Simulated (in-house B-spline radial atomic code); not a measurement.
**U³¹⁺: RPA and G0W0 on different mean-field starts**

Aim: see how far the highest quasi-particle level and the RPA correlation energy of U³¹⁺ depend on the orbitals that they are built on.

Method: RPA, second order, AC-SOSEX and G0W0 (contour deformation) on a non-relativistic mean field, all electrons; no spin-orbit coupling, Breit or QED terms. Code: an in-house B-spline radial atomic code, version 1.

## Step 1: The atom as given

```
element               : uranium (Z = 92)
charge                : +31
electrons             : 61
configuration         : [Kr] 4d10 4f14 5s1
next ion, run as well : [Kr] 4d10 4f14
Hamiltonian           : non-relativistic, point nucleus
starts                : Hartree-Fock, PBE, LDA (VWN5), BHandHLYP, r2SCAN
```

Outer shells as boxes (Hund's rule):

U31+
```
[Kr] core
4d [↑↓][↑↓][↑↓][↑↓][↑↓]
4f [↑↓][↑↓][↑↓][↑↓][↑↓][↑↓][↑↓]
5s [↑ ]
```

## Step 2: Run with the Hartree-Fock start

The run's settings:

```ini
Z = 92
electrons = 61.0
configuration = [Kr] 4d10 4f14 5s1
hamiltonian = nr
method = hf
lmax = 9
spin_polarised = True
box_radius = 2.97
intervals = 49
```

The run is started by

```sh
$ python run_gw.py task.json out
```

One command runs all members of the session, one after another, from task.json.

Results of the run (chosen fields of its result record, rounded):

```text
status: converged
energies [hartree]:
  mean_field: -25240.21349
  exx_total: -25240.21348
  exchange: -399.0995025
  rpa: -5.2521607
  rpa_summed: -5.0928803
  direct_second_order: -5.6187615
  second_order_exchange: 1.4289881
  sosex: 1.3839187
rpa_by_multipole [hartree]: [-1.04625, -1.74384, -0.863094, -0.592821, -0.353681, -0.231151, -0.137637, -0.0739868, -0.0328706, -0.0124915, -0.00403885, -0.000887988, -0.000130154]
polarisability [bohr^3: independent particles, RPA]: [0.132419, 0.102186]
gap [hartree]: 3.086738
levels [hartree]:
  - {"name": "5s up", "occ": 1, "e": -36.26477, "sx": -2.194435, "vxc": -2.194435, "sc": -0.112855, "z": 0.9924174, "qp": -36.37936, "tail": -0.001730035}
  - {"name": "4f down", "occ": 1, "e": -46.97833, "sx": -5.915354, "vxc": -5.915354, "sc": 0.08333954, "z": 0.9918521, "qp": -46.90254, "tail": -0.00754016}
  - {"name": "4f up", "occ": 1, "e": -46.99811, "sx": -5.933157, "vxc": -5.933157, "sc": 0.08461833, "z": 0.9914672, "qp": -46.92102, "tail": -0.007535048}
  - {"name": "4d down", "occ": 1, "e": -59.65887, "sx": -6.625772, "vxc": -6.625772, "sc": 0.2239252, "z": 0.9765819, "qp": -59.44159, "tail": -0.006643808}
  - {"name": "5s down", "occ": 0, "e": -34.94443, "sx": -0.8588, "vxc": -0.8588, "sc": -0.138048, "z": 0.9905146, "qp": -35.08419, "tail": -0.001705925}
ion_energies [hartree]:
  mean_field: -25203.95836
  exx_total: -25203.95836
  exchange: -397.8351856
  rpa: -5.1466271
  rpa_summed: -4.9887762
  direct_second_order: -5.4939958
  second_order_exchange: 1.3925787
  sosex: 1.3514648
```

Run time: 8.1 s. Hardware: 1 thread, shared host.

In the record, exx_total is the Hartree-Fock functional on the start's orbitals, rpa_summed the RPA energy up to lmax and rpa the same with the tail beyond it, gap the smallest same-spin excitation energy of the start. For a level, e is the start's value, sx and sc the exchange and correlation self-energies, vxc the start's own term, z the quasi-particle weight, and qp = e + sx − vxc + sc + tail. Deeper levels of weight under 0.85 meet poles of the self-energy and are not shown.

The 5s↑ level moves from -986.81 to -989.93 eV (weight 0.99).

The largest part of the RPA energy comes from multipole 1 (34 % of the sum).

## Step 3: Run with the PBE start

The settings differ from step 2 so:

```diff
@@ -4,3 +4,3 @@
 hamiltonian = nr
-method = hf
+method = pbe,pbe
 lmax = 9
```

Main fields:

```text
status: converged
energies [hartree]:
  mean_field: -25242.45401
  exx_total: -25240.1848
  exchange: -398.9611208
  rpa: -5.4543979
  rpa_summed: -5.2931617
  direct_second_order: -5.8725504
  second_order_exchange: 1.4927079
  sosex: 1.4391891
rpa_by_multipole [hartree]: [-1.10428, -1.81643, -0.893741, -0.611272, -0.363603, -0.236843, -0.140501, -0.0753603, -0.0333621, -0.0126538, -0.00408379, -0.000896857, -0.000131258]
polarisability [bohr^3: independent particles, RPA]: [0.183207, 0.130937]
gap [hartree]: 2.059582
levels [hartree]:
  - {"name": "5s up", "occ": 1, "e": -35.92705, "sx": -2.241274, "vxc": -1.894246, "sc": -0.1273763, "z": 0.9883734, "qp": -36.40325, "tail": -0.001791857}
  - {"name": "4f down", "occ": 1, "e": -45.62492, "sx": -5.915029, "vxc": -4.539702, "sc": 0.1058396, "z": 0.9895822, "qp": -46.90201, "tail": -0.007608714}
  - {"name": "4f up", "occ": 1, "e": -45.64626, "sx": -5.931211, "vxc": -4.557833, "sc": 0.1056059, "z": 0.9874917, "qp": -46.92162, "tail": -0.007590047}
  - {"name": "4d down", "occ": 1, "e": -57.68105, "sx": -6.615008, "vxc": -4.61855, "sc": 0.2882872, "z": 0.9724651, "qp": -59.39591, "tail": -0.006689284}
  - {"name": "5s down", "occ": 0, "e": -35.81713, "sx": -0.9118686, "vxc": -1.786853, "sc": -0.1658576, "z": 0.9821533, "qp": -35.10979, "tail": -0.001789416}
ion_energies [hartree]:
  mean_field: -25205.92972
  exx_total: -25203.93157
  exchange: -397.6932677
  rpa: -5.333775
  rpa_summed: -5.1740143
  direct_second_order: -5.7256454
  second_order_exchange: 1.4433512
  sosex: 1.3969402
```

Run time: 8.2 s. Hardware: 1 thread, shared host.

G0W0 moves 5s↑ down by 13.0 eV, to -990.58 eV.

## Step 4: Run with the LDA (VWN5) start

The settings differ from step 3 so:

```diff
@@ -4,3 +4,3 @@
 hamiltonian = nr
-method = pbe,pbe
+method = lda,vwn
 lmax = 9
```

Main fields:

```text
status: converged
energies [hartree]:
  mean_field: -25231.92247
  exx_total: -25240.16632
  exchange: -398.8600928
  rpa: -5.4580102
  rpa_summed: -5.2968659
  direct_second_order: -5.8776248
  second_order_exchange: 1.493628
  sosex: 1.4399113
rpa_by_multipole [hartree]: [-1.10699, -1.81733, -0.894042, -0.611289, -0.36358, -0.236774, -0.140441, -0.0753173, -0.033344, -0.0126472, -0.00408095, -0.00089615, -0.00013113]
polarisability [bohr^3: independent particles, RPA]: [0.183194, 0.130813]
gap [hartree]: 2.054799
levels [hartree]:
  - {"name": "5s up", "occ": 1, "e": -35.96056, "sx": -2.247656, "vxc": -1.930567, "sc": -0.1279211, "z": 0.9882177, "qp": -36.40737, "tail": -0.001798637}
  - {"name": "4f down", "occ": 1, "e": -45.63619, "sx": -5.915001, "vxc": -4.541083, "sc": 0.1061853, "z": 0.9895586, "qp": -46.91153, "tail": -0.007604019}
  - {"name": "4f up", "occ": 1, "e": -45.65722, "sx": -5.930683, "vxc": -4.558609, "sc": 0.1058409, "z": 0.9871568, "qp": -46.93104, "tail": -0.00758237}
  - {"name": "4d down", "occ": 1, "e": -57.67241, "sx": -6.612434, "vxc": -4.598323, "sc": 0.288122, "z": 0.972868, "qp": -59.40509, "tail": -0.006684261}
  - {"name": "5s down", "occ": 0, "e": -35.8119, "sx": -0.9188796, "vxc": -1.787526, "sc": -0.1663478, "z": 0.9821165, "qp": -35.1114, "tail": -0.001799935}
ion_energies [hartree]:
  mean_field: -25195.38596
  exx_total: -25203.91428
  exchange: -397.5955097
  rpa: -5.3369527
  rpa_summed: -5.1772786
  direct_second_order: -5.7300641
  second_order_exchange: 1.444053
  sosex: 1.3975004
```

Run time: 8.1 s. Hardware: 1 thread, shared host.

Highest level 5s↑: -978.54 eV in the start, -990.69 eV after G0W0, weight 0.99.

## Step 5: Run with the BHandHLYP start

The settings differ from step 4 so:

```diff
@@ -4,3 +4,3 @@
 hamiltonian = nr
-method = lda,vwn
+method = bhandhlyp
 lmax = 9
```

Main fields:

```text
status: converged
energies [hartree]:
  mean_field: -25243.64104
  exx_total: -25240.20537
  exchange: -399.0305703
  rpa: -5.3505863
  rpa_summed: -5.1903572
  direct_second_order: -5.7414067
  second_order_exchange: 1.459006
  sosex: 1.4102248
rpa_by_multipole [hartree]: [-1.07482, -1.77874, -0.87806, -0.601834, -0.358528, -0.233928, -0.139032, -0.074654, -0.0331096, -0.0125704, -0.00406054, -0.000892241, -0.000130673]
polarisability [bohr^3: independent particles, RPA]: [0.152943, 0.114333]
gap [hartree]: 2.575148
levels [hartree]:
  - {"name": "5s up", "occ": 1, "e": -36.12916, "sx": -2.217421, "vxc": -2.07702, "sc": -0.1197404, "z": 0.9906972, "qp": -36.39106, "tail": -0.001761101}
  - {"name": "4f down", "occ": 1, "e": -46.32296, "sx": -5.914653, "vxc": -5.247325, "sc": 0.09366125, "z": 0.9908587, "qp": -46.9042, "tail": -0.007573704}
  - {"name": "4f up", "occ": 1, "e": -46.34234, "sx": -5.932244, "vxc": -5.264476, "sc": 0.09825068, "z": 0.9639644, "qp": -46.91922, "tail": -0.007366001}
  - {"name": "4d down", "occ": 1, "e": -58.68906, "sx": -6.619836, "vxc": -5.639897, "sc": 0.2526097, "z": 0.9824074, "qp": -59.42311, "tail": -0.00671679}
  - {"name": "5s down", "occ": 0, "e": -35.44339, "sx": -0.8802419, "vxc": -1.377052, "sc": -0.1503743, "z": 0.987214, "qp": -35.0987, "tail": -0.001740234}
ion_energies [hartree]:
  mean_field: -25207.21077
  exx_total: -25203.95051
  exchange: -397.7637067
  rpa: -5.2383423
  rpa_summed: -5.0795672
  direct_second_order: -5.6070295
  second_order_exchange: 1.4173331
  sosex: 1.3736886
```

Wall time 8.4 s (1 thread, shared host).

G0W0 moves 5s↑ down by 7.13 eV, to -990.25 eV.

## Step 6: Run with the r2SCAN start

The settings differ from step 5 so:

```diff
@@ -4,3 +4,3 @@
 hamiltonian = nr
-method = bhandhlyp
+method = r2scan
 lmax = 9
```

Main fields:

```text
status: converged
energies [hartree]:
  mean_field: -25243.10384
  exx_total: -25240.19852
  exchange: -399.0179579
  rpa: -5.4163205
  rpa_summed: -5.2562189
  direct_second_order: -5.8263843
  second_order_exchange: 1.481137
  sosex: 1.4287697
rpa_by_multipole [hartree]: [-1.09393, -1.80558, -0.887828, -0.607309, -0.361147, -0.235251, -0.139542, -0.0748566, -0.0331357, -0.0125668, -0.00405521, -0.000890467, -0.000130265]
polarisability [bohr^3: independent particles, RPA]: [0.180036, 0.129218]
gap [hartree]: 2.099041
levels [hartree]:
  - {"name": "5s up", "occ": 1, "e": -35.90018, "sx": -2.235682, "vxc": -1.864688, "sc": -0.1260141, "z": 0.9887489, "qp": -36.39896, "tail": -0.001768679}
  - {"name": "4f down", "occ": 1, "e": -45.70043, "sx": -5.91584, "vxc": -4.62168, "sc": 0.1031745, "z": 0.9899093, "qp": -46.89897, "tail": -0.007554584}
  - {"name": "4f up", "occ": 1, "e": -45.72731, "sx": -5.929805, "vxc": -4.643978, "sc": 0.1019637, "z": 0.9830359, "qp": -46.91868, "tail": -0.007498265}
  - {"name": "4d down", "occ": 1, "e": -57.91788, "sx": -6.618049, "vxc": -4.863697, "sc": 0.2780386, "z": 0.9773161, "qp": -59.40086, "tail": -0.006672622}
  - {"name": "5s down", "occ": 0, "e": -35.63679, "sx": -0.9110632, "vxc": -1.610333, "sc": -0.1614813, "z": 0.983866, "qp": -35.10077, "tail": -0.001777217}
ion_energies [hartree]:
  mean_field: -25206.67855
  exx_total: -25203.94592
  exchange: -397.7613865
  rpa: -5.2965771
  rpa_summed: -5.1379176
  direct_second_order: -5.6807086
  second_order_exchange: 1.4324291
  sosex: 1.3869963
```

Run time: 8.4 s. Hardware: 1 thread, shared host.

Highest level 5s↑: -976.89 eV in the start, -990.47 eV after G0W0, weight 0.99.

## Step 7: Comparison

```tsv
start	level	mean field (eV)	G0W0 (eV)	weight	RPA (hartree)	RPA+SOSEX (hartree)	α, direct RPA (bohr³)	time	miss (eV)
Hartree-Fock	5s↑	-986.81	-989.93	0.992	-5.25216	-3.86824	0.1022	8.1 s	-120
PBE	5s↑	-977.62	-990.58	0.988	-5.45440	-4.01521	0.1309	8.2 s	-119
LDA (VWN5)	5s↑	-978.54	-990.69	0.988	-5.45801	-4.01810	0.1308	8.1 s	-119
BHandHLYP	5s↑	-983.12	-990.25	0.991	-5.35059	-3.94036	0.1143	8.4 s	-120
r2SCAN	5s↑	-976.89	-990.47	0.989	-5.41632	-3.98755	0.1292	8.4 s	-120
```

The miss is the G0W0 removal energy (the level with its sign changed) less the tabulated theoretical ionisation energy, 1110.0 ± 60 eV. Times are single runs on a shared host.

Energy to remove one electron as a difference of total energies (eV), each species on its own start:

```tsv
start	mean field	HF functional	RPA	RPA+SOSEX	second order
Hartree-Fock	986.6	986.6	989.4	988.5	989.0
PBE	993.9	986.5	989.8	988.6	989.2
LDA (VWN5)	994.2	986.5	989.8	988.6	989.1
BHandHLYP	991.3	986.5	989.6	988.6	989.1
r2SCAN	991.2	986.5	989.7	988.6	989.1
```

## Step 8: Results

```
                                          quantity                                                               value
   highest level, mean field (range over the runs)                                               -986.81 to -976.89 eV
         highest level, G0W0 (range over the runs)                                               -990.69 to -989.93 eV
                            RPA correlation energy                                            -5.458 to -5.252 hartree
                                         RPA+SOSEX                                          -4.0181 to -3.8682 hartree
tabulated theoretical ionisation energy (5s shell)  1110.0 ± 60 eV (NIST Atomic Spectra Database, ionization energies)
               G0W0 removal energy less that value                                                     -120 to -119 eV
```

**Reading.** G0W0 turns a spread of 9.92 eV among the starts into one of 0.76 eV, 7.7 % of it. Semilocal starts leave the level too high; G0W0 lowers it by 12 to 14 eV. RPA gives the most correlation on LDA (VWN5) and the least on Hartree-Fock (3.8 % apart); over the runs it loosely follows the gap of the start, as smaller excitation energies give more correlation. All runs miss the tabulated theoretical ionisation energy, 1110.0 ± 60 eV, by about -120 eV (-11 %), far more than they differ among themselves. Relativity, left out here, binds an s electron more tightly: it works in the direction of closing this gap. Read as a removal energy, the bare PBE level is off by -132 eV (-12 %) and the nearest bare level, Hartree-Fock's, by -123 eV. As differences of total energies the mean miss over the starts is 119 eV for mean field, 120 eV for RPA, 121 eV for RPA+SOSEX. The reference's uncertainty exceeds the spread between them. For so heavy an element the non-relativistic levels are a model, not the real atom's.
